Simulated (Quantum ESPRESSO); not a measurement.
## TaCo under changes of volume

One of the cells (14.445 Å³/atom); the others are scaled copies at fixed shape and fractional positions:

```
Ta Co
1.0
     3.06840    0.00000    0.00000
     0.00000    3.06840    0.00000
     0.00000    0.00000    3.06840
Ta Co
1 1
Cartesian
  0.0000 0.0000 0.0000
  1.5342 1.5342 1.5342
```

The cell comes from a database or a generator and needn't be the stable form of this composition.

* Program: Quantum ESPRESSO 7.5
* Functional: PBEsol
* Potentials or basis: GBRV 1.5 PBEsol
* Cutoff: 762 eV
* Density cutoff: 6095 eV
* k mesh: 9 × 9 × 9
* Occupations: fermi-dirac, width 0.05 eV
* Spin: collinear spin, ferromagnetic start
* Starting moments: [0.0, 2.0] μB

```csv
volume (Å³/atom),energy over the lowest point (meV/atom),pressure (GPa),moment (μB per cell)
13.578,8.78,4.5,0.70
13.867,0.00,1.0,1.29
14.156,1.49,-3.0,1.47
14.445,?,?,?
14.733,23.12,-10.2,1.69
15.022,43.94,-13.6,1.73
```

Task: What does the run at 14.445 Å³/atom give?

Result: Energy over the lowest point 8.89 meV/atom; pressure -6.6 GPa; moment 1.63 μB per cell.

Worked out: A Birch-Murnaghan fit of order 3 (a polynomial in V^(-2/3)) to the other rows has its minimum at 13.99 Å³/atom with B0 = V·E''(V) = 217 GPa and B' = 5.2. It gives 8.90 meV/atom at 14.445 Å³/atom, against the run's 8.89, and -dE/dV = -6.3 GPa, against -6.6. A parabola through the other rows of the moment, of slope 0.435 μB per Å³/atom there, gives 1.69 μB, against the run's 1.63.

Energies are extrapolated to zero smearing.

Timing: 6 timed runs behind this (PBEsol single point; inputs of 2 atoms) took 48 to 72 s of wall time each (median 54 s), on 2 MPI ranks of Arm Neoverse V2. Launch command: `OMP_NUM_THREADS=1 mpirun -n 2 pw.x -nk 2 -in pw.in > pw.out`. The hosts were shared with other jobs.
